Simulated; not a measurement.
# C2H4BFO: a short trajectory

Aim: follow C2H4BFO for 50 steps at constant energy (1500 K) and see how far bonds stretch and how energy moves between motion and potential.

Method: BLYP/6-31G* with D3(BJ) with three-body dispersion; program: unnamed code, Gaussian basis.

### Step 1. The relaxed structure

The geometry comes from an earlier relaxation with PBE0-D4 in a triple-zeta def2 set; it is a stationary point, not always the lowest conformer.

SMILES `OC1(F)BC1`, 9 atoms, charge 0, spin multiplicity 1.

Atoms are counted from 1 here; the program's logs count them from 0.

Bond lengths: O1–C2 1.363 Å, O1–H6 0.966 Å, C2–F3 1.377 Å, C2–B4 1.539 Å, C2–C5 1.514 Å, B4–C5 1.542 Å, B4–H7 1.183 Å, C5–H8 1.090 Å, C5–H9 1.087 Å. Angles: C2–O1–H6 108.8°, O1–C2–F3 112.6°, O1–C2–B4 120.7°, O1–C2–C5 119.4°, F3–C2–B4 119.2°, F3–C2–C5 114.8°, B4–C2–C5 60.7°, C2–B4–C5 58.9°, C2–B4–H7 152.2°, C5–B4–H7 148.6°, C2–C5–B4 60.5°, C2–C5–H8 117.6°, C2–C5–H9 117.4°, B4–C5–H8 116.5°, B4–C5–H9 121.4°, H8–C5–H9 113.6°.

### Step 2. Dynamics

in.yaml reads:

```yaml
crystal:
  periodic: [false, false, false]
  atoms:
    - {symbol: O, position_ang: [-0.954759, 0.023787, 1.388426]}
    - {symbol: C, position_ang: [0.088842, 0.271550, 0.546803]}
    - {symbol: F, position_ang: [0.734505, 1.452087, 0.838272]}
    - {symbol: B, position_ang: [0.886900, -0.887084, -0.076278]}
    - {symbol: C, position_ang: [-0.060948, -0.022326, -0.931080]}
    - {symbol: H, position_ang: [-1.693713, 0.595505, 1.144666]}
    - {symbol: H, position_ang: [1.700654, -1.743781, -0.024027]}
    - {symbol: H, position_ang: [0.408708, 0.666082, -1.633012]}
    - {symbol: H, position_ang: [-1.021590, -0.402121, -1.270869]}
basis:
  gaussian: {orbitals: "6-31G*"}
hamiltonian: {xc: {name: BLYP}, dispersion: d3bjatm}
md: {timestep: 2 fs, n_steps: 50, ensemble: nve, temperature: 1500, initial_velocities: maxwell_boltzmann, seed: 751}
```

Command:

```
$ dft run in.yaml --threads 2 --pin off --events-out ev --progress --plain --max-ram 4352MiB
```

Log:

```text
Functional definition: BLYP
  name "BLYP"
  cite "Becke, Phys. Rev. A 38, 3098 (1988) doi:10.1103/PhysRevA.38.3098"
  cite "Lee, Yang & Parr, Phys. Rev. B 37, 785 (1988) doi:10.1103/PhysRevB.37.785"
  parameter beta = 0.0042
  parameter a = 0.04918
  parameter b = 0.132
  parameter c = 0.2533
  parameter d = 0.349
  exchange = b88_x(beta = beta)
  correlation = lyp_c(a = a, b = b, c = c, d = d)
910 factors; their error is unknown
mean field evaluation 1: about -7566.7180 eV, gradient 6.2e1 eV
mean field evaluation 2: about -7548.5509 eV, gradient 1.1e2 eV
mean field evaluation 4: about -7574.5758 eV, gradient 6.6e0 eV
mean field evaluation 8: about -7574.6674 eV, gradient 5.4e-2 eV
mean field evaluation 16: about -7574.5908 eV, gradient 1.8e-4 eV
mean field -7574.59080835 eV, -278.3610779648 hartree, gradient 1.3e-5 eV, S^2 0.000000; 0 other end points of the search recorded, 0 dependent functions left out
the calculation of the forces begins
reference -7574.59104283 eV, -278.3610865818 hartree; 19, 19 occupied and 64, 64 virtual orbitals, 910 factors
md step     0: t =     0.00 fs  T =  1500.0 K  F+E_penalty+E_count = -7574.89138360 eV  E_kin = 1.357230 eV  conserved = -7573.53415361 eV  (28 SCF iters)
these checks for a lower state are left out or cut short: starts, cluster_reference, orbital_swaps, neighbouring_geometries, increment
910 factors; their error is unknown
mean field -7573.84021525 eV, -278.3334941771 hartree, gradient 2.1e-5 eV, S^2 0.000000; 0 other end points of the search recorded, 0 dependent functions left out
the calculation of the forces begins
reference -7573.84044612 eV, -278.3335026614 hartree; 19, 19 occupied and 64, 64 virtual orbitals, 910 factors
md step     1: t =     2.00 fs  T =  1009.8 K  F+E_penalty+E_count = -7574.14190130 eV  E_kin = 0.913657 eV  conserved = -7573.22824418 eV  (29 SCF iters, 7 dispersion substeps)
these checks for a lower state are left out or cut short: starts, cluster_reference, orbital_swaps, neighbouring_geometries, increment
910 factors; their error is unknown
mean field evaluation 32: about -7574.1593 eV, gradient 1.3e-5 eV
mean field -7574.15933831 eV, -278.3452217335 hartree, gradient 1.3e-5 eV, S^2 0.000000; 0 other end points of the search recorded, 0 dependent functions left out
the calculation of the forces begins
reference -7574.15957761 eV, -278.3452305273 hartree; 19, 19 occupied and 64, 64 virtual orbitals, 910 factors
md step     2: t =     4.00 fs  T =  1115.7 K  F+E_penalty+E_count = -7574.45791369 eV  E_kin = 1.009469 eV  conserved = -7573.44844500 eV  (29 SCF iters, 7 dispersion substeps)
[... from here on, the SCF cycles and remarks between the steps are left out ...]
md step     3: t =     6.00 fs  T =   554.1 K  F+E_penalty+E_count = -7573.83841167 eV  E_kin = 0.501385 eV  conserved = -7573.33702621 eV  (30 SCF iters, 7 dispersion substeps)
md step     4: t =     8.00 fs  T =   374.1 K  F+E_penalty+E_count = -7573.66074213 eV  E_kin = 0.338511 eV  conserved = -7573.32223141 eV  (30 SCF iters, 7 dispersion substeps)
md step     5: t =    10.00 fs  T =   800.2 K  F+E_penalty+E_count = -7574.13812945 eV  E_kin = 0.724011 eV  conserved = -7573.41411868 eV  (29 SCF iters, 7 dispersion substeps)
md step     6: t =    12.00 fs  T =   683.7 K  F+E_penalty+E_count = -7574.01199918 eV  E_kin = 0.618588 eV  conserved = -7573.39341114 eV  (29 SCF iters, 7 dispersion substeps)
md step     7: t =    14.00 fs  T =   714.9 K  F+E_penalty+E_count = -7574.00400888 eV  E_kin = 0.646867 eV  conserved = -7573.35714143 eV  (29 SCF iters, 7 dispersion substeps)
md step     8: t =    16.00 fs  T =   927.5 K  F+E_penalty+E_count = -7574.19189237 eV  E_kin = 0.839178 eV  conserved = -7573.35271484 eV  (29 SCF iters, 7 dispersion substeps)
md step     9: t =    18.00 fs  T =   621.4 K  F+E_penalty+E_count = -7573.85000860 eV  E_kin = 0.562296 eV  conserved = -7573.28771309 eV  (29 SCF iters, 7 dispersion substeps)
md step    10: t =    20.00 fs  T =   800.9 K  F+E_penalty+E_count = -7574.03706363 eV  E_kin = 0.724712 eV  conserved = -7573.31235147 eV  (29 SCF iters, 7 dispersion substeps)
md step    11: t =    22.00 fs  T =  1148.1 K  F+E_penalty+E_count = -7574.40493586 eV  E_kin = 1.038842 eV  conserved = -7573.36609380 eV  (30 SCF iters, 7 dispersion substeps)
md step    12: t =    24.00 fs  T =   901.5 K  F+E_penalty+E_count = -7574.08792790 eV  E_kin = 0.815673 eV  conserved = -7573.27225472 eV  (29 SCF iters, 7 dispersion substeps)
md step    13: t =    26.00 fs  T =   929.7 K  F+E_penalty+E_count = -7574.31961636 eV  E_kin = 0.841213 eV  conserved = -7573.47840333 eV  (29 SCF iters, 7 dispersion substeps)
md step    14: t =    28.00 fs  T =   588.0 K  F+E_penalty+E_count = -7573.91426640 eV  E_kin = 0.532039 eV  conserved = -7573.38222712 eV  (29 SCF iters, 7 dispersion substeps)
md step    15: t =    30.00 fs  T =   449.2 K  F+E_penalty+E_count = -7573.78217158 eV  E_kin = 0.406472 eV  conserved = -7573.37569963 eV  (30 SCF iters, 7 dispersion substeps)
md step    16: t =    32.00 fs  T =   782.9 K  F+E_penalty+E_count = -7574.11551548 eV  E_kin = 0.708371 eV  conserved = -7573.40714471 eV  (30 SCF iters, 7 dispersion substeps)
md step    17: t =    34.00 fs  T =   885.2 K  F+E_penalty+E_count = -7574.30160619 eV  E_kin = 0.800968 eV  conserved = -7573.50063837 eV  (29 SCF iters, 7 dispersion substeps)
md step    18: t =    36.00 fs  T =   897.2 K  F+E_penalty+E_count = -7574.16129644 eV  E_kin = 0.811767 eV  conserved = -7573.34952968 eV  (30 SCF iters, 7 dispersion substeps)
md step    19: t =    38.00 fs  T =  1145.3 K  F+E_penalty+E_count = -7574.36414410 eV  E_kin = 1.036270 eV  conserved = -7573.32787442 eV  (50 SCF iters, 7 dispersion substeps)
md step    20: t =    40.00 fs  T =   751.0 K  F+E_penalty+E_count = -7573.95695634 eV  E_kin = 0.679520 eV  conserved = -7573.27743593 eV  (30 SCF iters, 7 dispersion substeps)
md step    21: t =    42.00 fs  T =   720.1 K  F+E_penalty+E_count = -7573.92535876 eV  E_kin = 0.651595 eV  conserved = -7573.27376382 eV  (30 SCF iters, 7 dispersion substeps)
md step    22: t =    44.00 fs  T =  1075.3 K  F+E_penalty+E_count = -7574.33620426 eV  E_kin = 0.972912 eV  conserved = -7573.36329186 eV  (30 SCF iters, 7 dispersion substeps)
md step    23: t =    46.00 fs  T =   679.7 K  F+E_penalty+E_count = -7573.78723895 eV  E_kin = 0.615047 eV  conserved = -7573.17219173 eV  (29 SCF iters, 7 dispersion substeps)
md step    24: t =    48.00 fs  T =   967.4 K  F+E_penalty+E_count = -7574.35966260 eV  E_kin = 0.875350 eV  conserved = -7573.48431307 eV  (29 SCF iters, 7 dispersion substeps)
md step    25: t =    50.00 fs  T =   668.3 K  F+E_penalty+E_count = -7573.98605143 eV  E_kin = 0.604664 eV  conserved = -7573.38138703 eV  (29 SCF iters, 7 dispersion substeps)
md step    26: t =    52.00 fs  T =   461.5 K  F+E_penalty+E_count = -7573.78153275 eV  E_kin = 0.417565 eV  conserved = -7573.36396800 eV  (29 SCF iters, 7 dispersion substeps)
md step    27: t =    54.00 fs  T =   767.1 K  F+E_penalty+E_count = -7574.08567193 eV  E_kin = 0.694114 eV  conserved = -7573.39155770 eV  (30 SCF iters, 7 dispersion substeps)
md step    28: t =    56.00 fs  T =   886.3 K  F+E_penalty+E_count = -7574.31204035 eV  E_kin = 0.801935 eV  conserved = -7573.51010571 eV  (30 SCF iters, 7 dispersion substeps)
md step    29: t =    58.00 fs  T =   758.1 K  F+E_penalty+E_count = -7573.91492637 eV  E_kin = 0.685938 eV  conserved = -7573.22898887 eV  (29 SCF iters, 7 dispersion substeps)
md step    30: t =    60.00 fs  T =  1127.8 K  F+E_penalty+E_count = -7574.26782043 eV  E_kin = 1.020500 eV  conserved = -7573.24732051 eV  (29 SCF iters, 7 dispersion substeps)
md step    31: t =    62.00 fs  T =   558.8 K  F+E_penalty+E_count = -7573.67397203 eV  E_kin = 0.505624 eV  conserved = -7573.16834846 eV  (30 SCF iters, 7 dispersion substeps)
md step    32: t =    64.00 fs  T =   529.1 K  F+E_penalty+E_count = -7573.63135398 eV  E_kin = 0.478745 eV  conserved = -7573.15260929 eV  (30 SCF iters, 7 dispersion substeps)
md step    33: t =    66.00 fs  T =  1148.5 K  F+E_penalty+E_count = -7574.29193134 eV  E_kin = 1.039150 eV  conserved = -7573.25278173 eV  (29 SCF iters, 7 dispersion substeps)
md step    34: t =    68.00 fs  T =   775.2 K  F+E_penalty+E_count = -7573.89145208 eV  E_kin = 0.701376 eV  conserved = -7573.19007631 eV  (37 SCF iters, 7 dispersion substeps)
md step    35: t =    70.00 fs  T =  1155.7 K  F+E_penalty+E_count = -7574.61991038 eV  E_kin = 1.045731 eV  conserved = -7573.57417919 eV  (29 SCF iters, 7 dispersion substeps)
md step    36: t =    72.00 fs  T =  1026.3 K  F+E_penalty+E_count = -7574.37840801 eV  E_kin = 0.928593 eV  conserved = -7573.44981538 eV  (29 SCF iters, 7 dispersion substeps)
md step    37: t =    74.00 fs  T =   744.8 K  F+E_penalty+E_count = -7574.08998968 eV  E_kin = 0.673928 eV  conserved = -7573.41606148 eV  (30 SCF iters, 7 dispersion substeps)
md step    38: t =    76.00 fs  T =   981.1 K  F+E_penalty+E_count = -7574.35219312 eV  E_kin = 0.887736 eV  conserved = -7573.46445721 eV  (30 SCF iters, 7 dispersion substeps)
md step    39: t =    78.00 fs  T =   873.6 K  F+E_penalty+E_count = -7574.35265489 eV  E_kin = 0.790480 eV  conserved = -7573.56217448 eV  (30 SCF iters, 7 dispersion substeps)
md step    40: t =    80.00 fs  T =   528.5 K  F+E_penalty+E_count = -7573.72717737 eV  E_kin = 0.478182 eV  conserved = -7573.24899553 eV  (31 SCF iters, 7 dispersion substeps)
md step    41: t =    82.00 fs  T =   959.0 K  F+E_penalty+E_count = -7574.16011357 eV  E_kin = 0.867737 eV  conserved = -7573.29237618 eV  (30 SCF iters, 7 dispersion substeps)
md step    42: t =    84.00 fs  T =   427.0 K  F+E_penalty+E_count = -7573.58943231 eV  E_kin = 0.386389 eV  conserved = -7573.20304373 eV  (31 SCF iters, 7 dispersion substeps)
md step    43: t =    86.00 fs  T =   387.8 K  F+E_penalty+E_count = -7573.55949634 eV  E_kin = 0.350926 eV  conserved = -7573.20857017 eV  (32 SCF iters, 7 dispersion substeps)
md step    44: t =    88.00 fs  T =   929.9 K  F+E_penalty+E_count = -7574.08786652 eV  E_kin = 0.841348 eV  conserved = -7573.24651824 eV  (31 SCF iters, 7 dispersion substeps)
md step    45: t =    90.00 fs  T =   937.4 K  F+E_penalty+E_count = -7574.25913642 eV  E_kin = 0.848183 eV  conserved = -7573.41095346 eV  (31 SCF iters, 7 dispersion substeps)
md step    46: t =    92.00 fs  T =   877.5 K  F+E_penalty+E_count = -7573.95388569 eV  E_kin = 0.794022 eV  conserved = -7573.15986341 eV  (32 SCF iters, 7 dispersion substeps)
md step    47: t =    94.00 fs  T =  1328.4 K  F+E_penalty+E_count = -7574.22083912 eV  E_kin = 1.201938 eV  conserved = -7573.01890086 eV  (38 SCF iters, 7 dispersion substeps)
md step    48: t =    96.00 fs  T =   721.1 K  F+E_penalty+E_count = -7573.61892799 eV  E_kin = 0.652464 eV  conserved = -7572.96646378 eV  (30 SCF iters, 7 dispersion substeps)
md step    49: t =    98.00 fs  T =   660.7 K  F+E_penalty+E_count = -7573.55915144 eV  E_kin = 0.597832 eV  conserved = -7572.96131960 eV  (30 SCF iters, 7 dispersion substeps)
these checks for a lower state are left out or cut short: starts, cluster_reference, orbital_swaps, neighbouring_geometries, increment
910 factors; their error is unknown
mean field -7573.82213048 eV, -278.3328295740 hartree, gradient 1.9e-5 eV, S^2 0.000000; 0 other end points of the search recorded, 0 dependent functions left out
the calculation of the forces begins
reference -7573.82237123 eV, -278.3328384216 hartree; 19, 19 occupied and 64, 64 virtual orbitals, 910 factors
910 factors; their error is unknown
mean field evaluation 416: about -7573.8221 eV, gradient 1.6e-3 eV
mean field -7573.82213048 eV, -278.3328295740 hartree, gradient 1.5e-5 eV, S^2 0.000000; 1 other end points of the search recorded, 0 dependent functions left out
the calculation of the forces begins
reference -7573.82237123 eV, -278.3328384216 hartree; 19, 19 occupied and 64, 64 virtual orbitals, 910 factors
md step    50: t =   100.00 fs  T =  1216.9 K  F+E_penalty+E_count = -7574.11969131 eV  E_kin = 1.101103 eV  conserved = -7573.01858837 eV  (51 SCF iters, 7 dispersion substeps)
Total energy: -7574.11993206 eV, -278.3437735803 hartree
Atom 0 at    -1.046010     0.027643     1.434649 Å, force    -2.193672     1.041384     1.208321 eV/Å
Atom 1 at    -0.060885     0.157697     0.578289 Å, force    -0.198778     1.322010    -0.536433 eV/Å
Atom 2 at     0.887688     1.383915     0.750010 Å, force    -0.980568    -0.954411    -0.039311 eV/Å
Atom 3 at     0.947465    -0.707005    -0.022365 Å, force     1.885786    -0.748053    -0.485680 eV/Å
Atom 4 at    -0.098487    -0.031419    -0.943602 Å, force     0.020031     2.515828    -2.567822 eV/Å
Atom 5 at    -1.781547     0.687479     1.182860 Å, force     0.761135    -0.833762     0.335946 eV/Å
Atom 6 at     1.966703    -1.226458     0.215975 Å, force     0.409261    -0.552151    -0.192455 eV/Å
Atom 7 at     0.225476     1.043250    -1.471698 Å, force    -0.686419    -2.810303     0.747934 eV/Å
Atom 8 at    -0.873486    -0.631115    -1.584662 Å, force     0.983223     1.019457     1.529499 eV/Å
Dipole moment:    -0.441353    -0.058815    -0.225165 e Å
```

Wall time 51 s (2 threads of AMD EPYC 7R32, shared host).

### Step 3. Frames and traces

Every 4 steps, with energies from the start:

```csv
time (fs),T (K),potential (meV),conserved (meV),C5–H8 (Å)
0.0,1500,0.0,0.00,1.090
8.0,374,1230.6,211.92,1.310
16.0,927,699.5,181.44,1.173
24.0,901,803.5,261.90,0.959
32.0,783,775.9,127.01,1.210
40.0,751,934.4,256.72,1.323
48.0,967,531.7,49.84,1.102
56.0,886,579.3,24.05,1.038
64.0,529,1260.0,381.55,1.353
72.0,1026,513.0,84.34,1.254
80.0,528,1164.2,285.16,0.940
88.0,930,803.5,287.64,1.250
96.0,721,1272.5,567.69,1.400
```

Positions (Å) and forces (eV/Å) at 100.0 fs:

```xyz
9

O    -1.046    0.028    1.435   -2.194    1.041    1.208
C    -0.061    0.158    0.578   -0.199    1.322   -0.536
F     0.888    1.384    0.750   -0.981   -0.954   -0.039
B     0.947   -0.707   -0.022    1.886   -0.748   -0.486
C    -0.098   -0.031   -0.944    0.020    2.516   -2.568
H    -1.782    0.687    1.183    0.761   -0.834    0.336
H     1.967   -1.226    0.216    0.409   -0.552   -0.192
H     0.225    1.043   -1.472   -0.686   -2.810    0.748
H    -0.873   -0.631   -1.585    0.983    1.019    1.529
```

### Step 4. Summary of results

| quantity | value |
| --- | --- |
| length | 50 steps of 2.0 fs |
| temperature, first and last frame | 1500, 1217 K |
| temperature, second half | mean 824 K, from 388 to 1328 K |
| swing of the potential | 1332 meV |
| largest change of the conserved energy | 572.83 meV |
| range of C5–H8 | 0.928 to 1.402 Å |

From 1500 K at the start the temperature swings between 374 and 1500 K: with 9 atoms it has no steady value yet; starting near a minimum, about half of the kinetic energy flows into the potential. The conserved energy moves by 572.83 meV, 43.0 % of the potential's swing: the step is long for the fastest motion. C5–H8 swings most, by 0.47 Å; no bond breaks. A run of 100 fs gives no averages.
